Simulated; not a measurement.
# CoC (doublet): PBE, BLYP, r2SCAN, B97M-V, PBE0, B3LYP over vertical spin and charge gaps, def2-QZVPP

Aim: run CoC (doublet) with these functionals over vertical spin and charge gaps, and hold them against the top wave-function level at the same points.

Program: an electronic-structure code, Gaussian basis. Level of theory: def2-QZVPP, all electrons in the functionals. These are calculated values, not measurements.

Plan: PBE, BLYP, r2SCAN, B97M-V, PBE0, B3LYP, at charge 0, doublet; charge 0, quartet; charge 1, singlet; charge 1, triplet.

2 further runs of the same task are left out: 2 set aside as unsound or not needed. Runs told in other sessions of the task aren't counted.

## Step 1: The system

The geometry is a PBE0/def2-TZVP stationary point (not a proven minimum).

2 atoms, charge 0, spin multiplicity 2.

Atoms are counted from 1 here; the program's logs count them from 0.

Bond lengths: Co1–C2 1.692 Å.

No dispersion term is added; B97M-V holds VV10 nonlocal correlation. B3LYP takes the VWN-RPA correlation.

The geometry shown and the zero of energy belong to the point charge 0, doublet. The yardstick, UCCSD(T), and other wave-function levels (R restricted, U unrestricted, valence and pair active spaces) come from earlier runs.

## Step 2: PBE, charge 0, doublet

in.yaml reads:

```yaml
crystal:
  periodic: [false, false, false]
  atoms:
    - {symbol: Co, position_ang: [0.000000, 0.000000, 0.000000]}
    - {symbol: C, position_ang: [0.000000, 0.000000, 1.692200]}
basis:
  gaussian: {orbitals: "def2-QZVPP.json"}
magnetization: {spin_polarized: true, initial_magnetization: 1}
hamiltonian: {xc: {name: PBE}}
output: {orbitals: {seedname: orbitals}}
```

The run is started by

```
$ dft run in.yaml --threads 2 --pin off --events-out ev --progress --plain --max-ram 24576MiB --backend cuda --devices 0, --max-vram 18GiB
```

Log:

```text
Functional definition: PBE
  name "PBE"
  cite "Perdew, Burke & Ernzerhof, Phys. Rev. Lett. 77, 3865 (1996) doi:10.1103/PhysRevLett.77.3865"
  parent pbe
  parameter kappa = 0.804
  parameter beta = 0.06672455060314922
  exchange = pbe_x(kappa = kappa, mu = beta*pi^2/3)
  correlation = pbe_c(beta = beta)
703 factors; their error is unknown
mean field evaluation 1: about -38641.1996 eV, gradient 7.7e1 eV
mean field evaluation 2: about -38138.3234 eV, gradient 2.8e2 eV
mean field evaluation 4: about -38540.8014 eV, gradient 1.7e2 eV
mean field evaluation 8: about -38653.3239 eV, gradient 2.8e-2 eV
mean field evaluation 16: about -38653.3572 eV, gradient 1.2e-1 eV
mean field evaluation 32: about -38653.1539 eV, gradient 9.2e0 eV
mean field evaluation 64: about -38653.3571 eV, gradient 9.8e-2 eV
mean field evaluation 96: about -38649.5992 eV, gradient 3.3e1 eV
mean field evaluation 128: about -38653.2222 eV, gradient 8.1e0 eV
mean field evaluation 160: about -38651.2922 eV, gradient 1.8e0 eV
mean field evaluation 192: about -38653.3190 eV, gradient 2.0e-1 eV
mean field -38653.35720196 eV, -1420.4846769855 hartree, gradient 4.5e-6 eV, S^2 0.905480; 14 other end points of the search recorded, 0 dependent functions left out
reference -38653.35723832 eV, -1420.4846783217 hartree; 17, 16 occupied and 140, 141 virtual orbitals, 703 factors
Total energy: -38653.35723832 eV, -1420.4846783217 hartree
```

Run time: 19 s. Hardware: 1 × H100 (card shared with other runs) with 2 threads of AMD EPYC 7R13, shared host; peak host memory 0.83 GiB.

From the report: ⟨S²⟩ of the determinant 0.905 (pure doublet: 0.75).

## Step 3: PBE, charge 0, quartet

in.yaml: that of step 2 with these lines changed.

```diff
@@ -7,3 +7,3 @@
   gaussian: {orbitals: "def2-QZVPP.json"}
-magnetization: {spin_polarized: true, initial_magnetization: 1}
+magnetization: {spin_polarized: true, initial_magnetization: 3}
 hamiltonian: {xc: {name: PBE}}
```

Launched as before.

Log (excerpt; [...] marks lines left out):

```text
Functional definition: PBE
  name "PBE"
  cite "Perdew, Burke & Ernzerhof, Phys. Rev. Lett. 77, 3865 (1996) doi:10.1103/PhysRevLett.77.3865"
  parent pbe
[...]
703 factors; their error is unknown
[...]
mean field -38652.96368513 eV, -1420.4702155088 hartree, gradient 8.0e-6 eV, S^2 3.792037; 12 other end points of the search recorded, 0 dependent functions left out
reference -38652.96372851 eV, -1420.4702171030 hartree; 18, 15 occupied and 139, 142 virtual orbitals, 703 factors
Total energy: -38652.96372851 eV, -1420.4702171030 hartree
```

It took 16 s on 1 × H100 (card shared with other runs) with 2 threads of AMD EPYC 7R13, shared host; peak host memory 0.82 GiB.

From the report: ⟨S²⟩ of the determinant 3.792 (pure quartet: 3.75).

From charge 0, doublet: +0.394 eV.

## Step 4: PBE, charge 1, singlet

in.yaml: that of step 3 with these lines changed.

```diff
@@ -7,3 +7,4 @@
   gaussian: {orbitals: "def2-QZVPP.json"}
-magnetization: {spin_polarized: true, initial_magnetization: 3}
+total_charge: 1
+magnetization: {spin_polarized: true, initial_magnetization: 0}
 hamiltonian: {xc: {name: PBE}}
```

Launched as before.

Log (excerpt; [...] marks lines left out):

```text
Functional definition: PBE
  name "PBE"
  cite "Perdew, Burke & Ernzerhof, Phys. Rev. Lett. 77, 3865 (1996) doi:10.1103/PhysRevLett.77.3865"
  parent pbe
[...]
703 factors; their error is unknown
[...]
mean field -38645.24283707 eV, -1420.1864795760 hartree, gradient 6.2e-6 eV, S^2 0.461103; 14 other end points of the search recorded, 0 dependent functions left out
reference -38645.24287705 eV, -1420.1864810453 hartree; 16, 16 occupied and 141, 141 virtual orbitals, 703 factors
Total energy: -38645.24287705 eV, -1420.1864810453 hartree
```

It took 28 s on 1 × H100 (card shared with other runs) with 2 threads of AMD EPYC 7R13, shared host; peak host memory 0.83 GiB.

From the report: ⟨S²⟩ of the determinant 0.461 (pure singlet: 0.00).

From charge 0, doublet: +8.114 eV.

## Step 5: PBE, charge 1, triplet

in.yaml: that of step 4 with these lines changed.

```diff
@@ -8,3 +8,3 @@
 total_charge: 1
-magnetization: {spin_polarized: true, initial_magnetization: 0}
+magnetization: {spin_polarized: true, initial_magnetization: 2}
 hamiltonian: {xc: {name: PBE}}
```

Launched as before.

Log (excerpt; [...] marks lines left out):

```text
Functional definition: PBE
  name "PBE"
  cite "Perdew, Burke & Ernzerhof, Phys. Rev. Lett. 77, 3865 (1996) doi:10.1103/PhysRevLett.77.3865"
  parent pbe
[...]
703 factors; their error is unknown
[...]
mean field -38645.17731157 eV, -1420.1840715580 hartree, gradient 1.5e-5 eV, S^2 2.098639; 9 other end points of the search recorded, 0 dependent functions left out
reference -38645.17735297 eV, -1420.1840730797 hartree; 17, 15 occupied and 140, 142 virtual orbitals, 703 factors
Total energy: -38645.17735297 eV, -1420.1840730797 hartree
```

Run time: 42 s. Hardware: 1 × H100 (card shared with other runs) with 2 threads of AMD EPYC 7R13, shared host; peak host memory 0.8 GiB.

From the report: ⟨S²⟩ of the determinant 2.099 (pure triplet: 2.00).

From charge 0, doublet: +8.180 eV.

## Step 6: BLYP, charge 0, doublet

in.yaml reads:

```yaml
crystal:
  periodic: [false, false, false]
  atoms:
    - {symbol: Co, position_ang: [0.000000, 0.000000, 0.000000]}
    - {symbol: C, position_ang: [0.000000, 0.000000, 1.692200]}
basis:
  gaussian: {orbitals: "def2-QZVPP.json"}
magnetization: {spin_polarized: true, initial_magnetization: 1}
hamiltonian: {xc: {name: BLYP}}
```

Launched as before.

Log (excerpt; [...] marks lines left out):

```text
Functional definition: BLYP
  name "BLYP"
  cite "Becke, Phys. Rev. A 38, 3098 (1988) doi:10.1103/PhysRevA.38.3098"
  cite "Lee, Yang & Parr, Phys. Rev. B 37, 785 (1988) doi:10.1103/PhysRevB.37.785"
[...]
703 factors; their error is unknown
[...]
mean field -38663.27203414 eV, -1420.8490403475 hartree, gradient 2.3e-6 eV, S^2 0.896593; 14 other end points of the search recorded, 0 dependent functions left out
reference -38663.27227849 eV, -1420.8490493274 hartree; 17, 16 occupied and 140, 141 virtual orbitals, 703 factors
Total energy: -38663.27227849 eV, -1420.8490493274 hartree
```

It took 21 s on 1 × H100 (card shared with other runs) with 2 threads of AMD EPYC 7R13, shared host; peak host memory 0.82 GiB.

From the report: ⟨S²⟩ of the determinant 0.897 (pure doublet: 0.75).

## Step 7: BLYP, charge 0, quartet

in.yaml: that of step 6 with these lines changed.

```diff
@@ -7,3 +7,3 @@
   gaussian: {orbitals: "def2-QZVPP.json"}
-magnetization: {spin_polarized: true, initial_magnetization: 1}
+magnetization: {spin_polarized: true, initial_magnetization: 3}
 hamiltonian: {xc: {name: BLYP}}
```

The command is unchanged.

Log (excerpt; [...] marks lines left out):

```text
Functional definition: BLYP
  name "BLYP"
  cite "Becke, Phys. Rev. A 38, 3098 (1988) doi:10.1103/PhysRevA.38.3098"
  cite "Lee, Yang & Parr, Phys. Rev. B 37, 785 (1988) doi:10.1103/PhysRevB.37.785"
[...]
703 factors; their error is unknown
[...]
mean field -38662.81449096 eV, -1420.8322259458 hartree, gradient 9.5e-6 eV, S^2 3.786956; 14 other end points of the search recorded, 0 dependent functions left out
reference -38662.81474148 eV, -1420.8322351524 hartree; 18, 15 occupied and 139, 142 virtual orbitals, 703 factors
Total energy: -38662.81474148 eV, -1420.8322351524 hartree
```

Wall time 13 s (1 × H100 (card shared with other runs) with 2 threads of AMD EPYC 7R13, shared host); peak host memory 0.83 GiB.

From the report: ⟨S²⟩ of the determinant 3.787 (pure quartet: 3.75).

From charge 0, doublet: +0.458 eV.

## Step 8: BLYP, charge 1, singlet

in.yaml: that of step 7 with these lines changed.

```diff
@@ -7,3 +7,4 @@
   gaussian: {orbitals: "def2-QZVPP.json"}
-magnetization: {spin_polarized: true, initial_magnetization: 3}
+total_charge: 1
+magnetization: {spin_polarized: true, initial_magnetization: 0}
 hamiltonian: {xc: {name: BLYP}}
```

Same command.

Log (excerpt; [...] marks lines left out):

```text
Functional definition: BLYP
  name "BLYP"
  cite "Becke, Phys. Rev. A 38, 3098 (1988) doi:10.1103/PhysRevA.38.3098"
  cite "Lee, Yang & Parr, Phys. Rev. B 37, 785 (1988) doi:10.1103/PhysRevB.37.785"
[...]
703 factors; their error is unknown
[...]
mean field -38655.15648740 eV, -1420.5507995058 hartree, gradient 6.6e-6 eV, S^2 0.469738; 14 other end points of the search recorded, 0 dependent functions left out
reference -38655.15675002 eV, -1420.5508091571 hartree; 16, 16 occupied and 141, 141 virtual orbitals, 703 factors
Total energy: -38655.15675002 eV, -1420.5508091571 hartree
```

Run time: 22 s. Hardware: 1 × H100 (card shared with other runs) with 2 threads of AMD EPYC 7R13, shared host; peak host memory 0.83 GiB.

From the report: ⟨S²⟩ of the determinant 0.470 (pure singlet: 0.00).

From charge 0, doublet: +8.116 eV.

## Step 9: BLYP, charge 1, triplet

in.yaml: that of step 8 with these lines changed.

```diff
@@ -8,3 +8,3 @@
 total_charge: 1
-magnetization: {spin_polarized: true, initial_magnetization: 0}
+magnetization: {spin_polarized: true, initial_magnetization: 2}
 hamiltonian: {xc: {name: BLYP}}
```

Launched as before.

Log (excerpt; [...] marks lines left out):

```text
Functional definition: BLYP
  name "BLYP"
  cite "Becke, Phys. Rev. A 38, 3098 (1988) doi:10.1103/PhysRevA.38.3098"
  cite "Lee, Yang & Parr, Phys. Rev. B 37, 785 (1988) doi:10.1103/PhysRevB.37.785"
[...]
703 factors; their error is unknown
[...]
mean field -38655.11778674 eV, -1420.5493772826 hartree, gradient 2.0e-5 eV, S^2 2.087590; 9 other end points of the search recorded, 0 dependent functions left out
reference -38655.11804965 eV, -1420.5493869447 hartree; 17, 15 occupied and 140, 142 virtual orbitals, 703 factors
Total energy: -38655.11804965 eV, -1420.5493869447 hartree
```

Wall time 32 s (1 × H100 (card shared with other runs) with 2 threads of AMD EPYC 7R13, shared host); peak host memory 0.79 GiB.

From the report: ⟨S²⟩ of the determinant 2.088 (pure triplet: 2.00).

From charge 0, doublet: +8.154 eV.

## Step 10: r2SCAN, charge 0, doublet

in.yaml reads:

```yaml
crystal:
  periodic: [false, false, false]
  atoms:
    - {symbol: Co, position_ang: [0.000000, 0.000000, 0.000000]}
    - {symbol: C, position_ang: [0.000000, 0.000000, 1.692200]}
basis:
  gaussian: {orbitals: "def2-QZVPP.json"}
magnetization: {spin_polarized: true, initial_magnetization: 1}
hamiltonian: {xc: {name: r2SCAN}}
```

The command is unchanged.

Log (excerpt; [...] marks lines left out):

```text
Functional definition: r2SCAN
  name "r2SCAN"
  cite "Furness, Kaplan, Ning, Perdew & Sun, J. Phys. Chem. Lett. 11, 8208 (2020) doi:10.1021/acs.jpclett.0c02405"
  cite "Furness, Kaplan, Ning, Perdew & Sun, J. Phys. Chem. Lett. 11, 9248 (2020) doi:10.1021/acs.jpclett.0c03077"
  parent r2scan
[...]
703 factors; their error is unknown
[...]
mean field -38659.40845116 eV, -1420.7070562919 hartree, gradient 8.2e-6 eV, S^2 1.559555; 21 other end points of the search recorded, 0 dependent functions left out
reference -38659.40847044 eV, -1420.7070570005 hartree; 17, 16 occupied and 140, 141 virtual orbitals, 703 factors
Total energy: -38659.40847044 eV, -1420.7070570005 hartree
```

Wall time 35 s (1 × H100 (card shared with other runs) with 2 threads of AMD EPYC 7R13, shared host); peak host memory 0.82 GiB.

From the report: ⟨S²⟩ of the determinant 1.560 (pure doublet: 0.75). The determinant of r2SCAN (⟨S²⟩ 1.56) is far from a pure spin state, so its energy mixes those of several spin states; that is harmless only where they are near-degenerate.

## Step 11: r2SCAN, charge 0, quartet

in.yaml: that of step 10 with these lines changed.

```diff
@@ -7,3 +7,3 @@
   gaussian: {orbitals: "def2-QZVPP.json"}
-magnetization: {spin_polarized: true, initial_magnetization: 1}
+magnetization: {spin_polarized: true, initial_magnetization: 3}
 hamiltonian: {xc: {name: r2SCAN}}
```

The command is unchanged.

Log (excerpt; [...] marks lines left out):

```text
Functional definition: r2SCAN
  name "r2SCAN"
  cite "Furness, Kaplan, Ning, Perdew & Sun, J. Phys. Chem. Lett. 11, 8208 (2020) doi:10.1021/acs.jpclett.0c02405"
  cite "Furness, Kaplan, Ning, Perdew & Sun, J. Phys. Chem. Lett. 11, 9248 (2020) doi:10.1021/acs.jpclett.0c03077"
  parent r2scan
[...]
703 factors; their error is unknown
[...]
mean field -38659.21924427 eV, -1420.7001030669 hartree, gradient 2.6e-6 eV, S^2 3.935027; 10 other end points of the search recorded, 0 dependent functions left out
reference -38659.21926473 eV, -1420.7001038187 hartree; 18, 15 occupied and 139, 142 virtual orbitals, 703 factors
Total energy: -38659.21926473 eV, -1420.7001038187 hartree
```

Wall time 10 s (1 × H100 (card shared with other runs) with 2 threads of AMD EPYC 7R13, shared host); peak host memory 0.83 GiB.

From the report: ⟨S²⟩ of the determinant 3.935 (pure quartet: 3.75).

From charge 0, doublet: +0.189 eV.

## Step 12: r2SCAN, charge 1, singlet

in.yaml: that of step 11 with these lines changed.

```diff
@@ -7,3 +7,4 @@
   gaussian: {orbitals: "def2-QZVPP.json"}
-magnetization: {spin_polarized: true, initial_magnetization: 3}
+total_charge: 1
+magnetization: {spin_polarized: true, initial_magnetization: 0}
 hamiltonian: {xc: {name: r2SCAN}}
```

Launched as before.

Log (excerpt; [...] marks lines left out):

```text
Functional definition: r2SCAN
  name "r2SCAN"
  cite "Furness, Kaplan, Ning, Perdew & Sun, J. Phys. Chem. Lett. 11, 8208 (2020) doi:10.1021/acs.jpclett.0c02405"
  cite "Furness, Kaplan, Ning, Perdew & Sun, J. Phys. Chem. Lett. 11, 9248 (2020) doi:10.1021/acs.jpclett.0c03077"
  parent r2scan
[...]
703 factors; their error is unknown
[...]
mean field -38651.33657001 eV, -1420.4104201309 hartree, gradient 2.0e-5 eV, S^2 1.532928; 29 other end points of the search recorded, 0 dependent functions left out
reference -38651.33658454 eV, -1420.4104206649 hartree; 16, 16 occupied and 141, 141 virtual orbitals, 703 factors
Total energy: -38651.33658454 eV, -1420.4104206649 hartree
```

It took 27 s on 1 × H100 (card shared with other runs) with 2 threads of AMD EPYC 7R13, shared host; peak host memory 0.84 GiB.

From the report: ⟨S²⟩ of the determinant 1.533 (pure singlet: 0.00). The determinant of r2SCAN (⟨S²⟩ 1.53) is far from a pure spin state, so its energy mixes those of several spin states; that is harmless only where they are near-degenerate.

From charge 0, doublet: +8.072 eV.

## Step 13: r2SCAN, charge 1, triplet

in.yaml: that of step 12 with these lines changed.

```diff
@@ -8,3 +8,3 @@
 total_charge: 1
-magnetization: {spin_polarized: true, initial_magnetization: 0}
+magnetization: {spin_polarized: true, initial_magnetization: 2}
 hamiltonian: {xc: {name: r2SCAN}}
```

The command is unchanged.

Log (excerpt; [...] marks lines left out):

```text
Functional definition: r2SCAN
  name "r2SCAN"
  cite "Furness, Kaplan, Ning, Perdew & Sun, J. Phys. Chem. Lett. 11, 8208 (2020) doi:10.1021/acs.jpclett.0c02405"
  cite "Furness, Kaplan, Ning, Perdew & Sun, J. Phys. Chem. Lett. 11, 9248 (2020) doi:10.1021/acs.jpclett.0c03077"
  parent r2scan
[...]
703 factors; their error is unknown
[...]
mean field -38651.36554298 eV, -1420.4114848681 hartree, gradient 8.7e-6 eV, S^2 2.285901; 4 other end points of the search recorded, 0 dependent functions left out
reference -38651.36555798 eV, -1420.4114854192 hartree; 17, 15 occupied and 140, 142 virtual orbitals, 703 factors
Total energy: -38651.36555798 eV, -1420.4114854192 hartree
```

It took 33 s on 1 × H100 (card shared with other runs) with 2 threads of AMD EPYC 7R13, shared host; peak host memory 0.82 GiB.

From the report: ⟨S²⟩ of the determinant 2.286 (pure triplet: 2.00).

From charge 0, doublet: +8.043 eV.

## Step 14: B97M-V, charge 0, doublet

in.yaml reads:

```yaml
crystal:
  periodic: [false, false, false]
  atoms:
    - {symbol: Co, position_ang: [0.000000, 0.000000, 0.000000]}
    - {symbol: C, position_ang: [0.000000, 0.000000, 1.692200]}
basis:
  gaussian: {orbitals: "def2-QZVPP.json"}
magnetization: {spin_polarized: true, initial_magnetization: 1}
hamiltonian: {xc: {name: B97M-V}}
```

Launched as before.

Log (excerpt; [...] marks lines left out):

```text
Functional definition: B97M-V
  name "B97M-V"
  cite "Mardirossian & Head-Gordon, J. Chem. Phys. 142, 074111 (2015) doi:10.1063/1.4907719"
  cite "Becke, J. Chem. Phys. 107, 8554 (1997) doi:10.1063/1.475007"
  cite "Vydrov & Van Voorhis, J. Chem. Phys. 133, 244103 (2010) doi:10.1063/1.3521275"
  # Of w^i u^j: cxij and so on, Table III.
[...]
  gx(w, u) = cx00 + cx01*u + cx02*u^2 + (cx10 + cx11*u)*w
  gss(w, u) = css00 + css02*u^2 + css10*w + (css32*w^3 + css42*w^4)*u^2
  gos(w, u) = cos00 + cos01*u + cos03*u^3 + cos10*w + cos32*w^3*u^2
[...]
      + integral(e_c_pw_mod_opposite_spin*gos(b97_w_opposite, b97_u_opposite)) + vv10(b, c)
703 factors; their error is unknown
[...]
mean field -38652.22321528 eV, -1420.4430037436 hartree, gradient 2.4e-5 eV, S^2 1.497407; 18 other end points of the search recorded, 0 dependent functions left out
reference -38652.22326856 eV, -1420.4430057018 hartree; 17, 16 occupied and 140, 141 virtual orbitals, 703 factors
Total energy: -38652.22326856 eV, -1420.4430057018 hartree
```

Wall time 25 s (1 × H100 (card shared with other runs) with 2 threads of AMD EPYC 7R13, shared host); peak host memory 0.89 GiB.

From the report: ⟨S²⟩ of the determinant 1.497 (pure doublet: 0.75). The determinant of B97M-V (⟨S²⟩ 1.50) is far from a pure spin state, so its energy mixes those of several spin states; that is harmless only where they are near-degenerate.

## Step 15: B97M-V, charge 0, quartet

in.yaml: that of step 14 with these lines changed.

```diff
@@ -7,3 +7,3 @@
   gaussian: {orbitals: "def2-QZVPP.json"}
-magnetization: {spin_polarized: true, initial_magnetization: 1}
+magnetization: {spin_polarized: true, initial_magnetization: 3}
 hamiltonian: {xc: {name: B97M-V}}
```

The command is unchanged.

Log (excerpt; [...] marks lines left out):

```text
Functional definition: B97M-V
  name "B97M-V"
  cite "Mardirossian & Head-Gordon, J. Chem. Phys. 142, 074111 (2015) doi:10.1063/1.4907719"
  cite "Becke, J. Chem. Phys. 107, 8554 (1997) doi:10.1063/1.475007"
  cite "Vydrov & Van Voorhis, J. Chem. Phys. 133, 244103 (2010) doi:10.1063/1.3521275"
  # Of w^i u^j: cxij and so on, Table III.
[...]
  gx(w, u) = cx00 + cx01*u + cx02*u^2 + (cx10 + cx11*u)*w
  gss(w, u) = css00 + css02*u^2 + css10*w + (css32*w^3 + css42*w^4)*u^2
  gos(w, u) = cos00 + cos01*u + cos03*u^3 + cos10*w + cos32*w^3*u^2
[...]
      + integral(e_c_pw_mod_opposite_spin*gos(b97_w_opposite, b97_u_opposite)) + vv10(b, c)
703 factors; their error is unknown
[...]
mean field -38651.81962018 eV, -1420.4281718972 hartree, gradient 7.3e-6 eV, S^2 3.917214; 11 other end points of the search recorded, 0 dependent functions left out
reference -38651.81968182 eV, -1420.4281741626 hartree; 18, 15 occupied and 139, 142 virtual orbitals, 703 factors
Total energy: -38651.81968182 eV, -1420.4281741626 hartree
```

It took 13 s on 1 × H100 (card shared with other runs) with 2 threads of AMD EPYC 7R13, shared host; peak host memory 0.88 GiB.

From the report: ⟨S²⟩ of the determinant 3.917 (pure quartet: 3.75).

From charge 0, doublet: +0.404 eV.

## Step 16: B97M-V, charge 1, singlet

in.yaml: that of step 15 with these lines changed.

```diff
@@ -7,3 +7,4 @@
   gaussian: {orbitals: "def2-QZVPP.json"}
-magnetization: {spin_polarized: true, initial_magnetization: 3}
+total_charge: 1
+magnetization: {spin_polarized: true, initial_magnetization: 0}
 hamiltonian: {xc: {name: B97M-V}}
```

The command is unchanged.

Log (excerpt; [...] marks lines left out):

```text
Functional definition: B97M-V
  name "B97M-V"
  cite "Mardirossian & Head-Gordon, J. Chem. Phys. 142, 074111 (2015) doi:10.1063/1.4907719"
  cite "Becke, J. Chem. Phys. 107, 8554 (1997) doi:10.1063/1.475007"
  cite "Vydrov & Van Voorhis, J. Chem. Phys. 133, 244103 (2010) doi:10.1063/1.3521275"
  # Of w^i u^j: cxij and so on, Table III.
[...]
  gx(w, u) = cx00 + cx01*u + cx02*u^2 + (cx10 + cx11*u)*w
  gss(w, u) = css00 + css02*u^2 + css10*w + (css32*w^3 + css42*w^4)*u^2
  gos(w, u) = cos00 + cos01*u + cos03*u^3 + cos10*w + cos32*w^3*u^2
[...]
      + integral(e_c_pw_mod_opposite_spin*gos(b97_w_opposite, b97_u_opposite)) + vv10(b, c)
703 factors; their error is unknown
[...]
mean field -38643.97650830 eV, -1420.1399428520 hartree, gradient 9.5e-6 eV, S^2 1.687861; 18 other end points of the search recorded, 0 dependent functions left out
reference -38643.97656795 eV, -1420.1399450442 hartree; 16, 16 occupied and 141, 141 virtual orbitals, 703 factors
Total energy: -38643.97656795 eV, -1420.1399450442 hartree
```

Wall time 36 s (1 × H100 (card shared with other runs) with 2 threads of AMD EPYC 7R13, shared host); peak host memory 0.89 GiB.

From the report: ⟨S²⟩ of the determinant 1.688 (pure singlet: 0.00). The determinant of B97M-V (⟨S²⟩ 1.69) is far from a pure spin state, so its energy mixes those of several spin states; that is harmless only where they are near-degenerate.

From charge 0, doublet: +8.247 eV.

(Continued in part 2 of 2.)
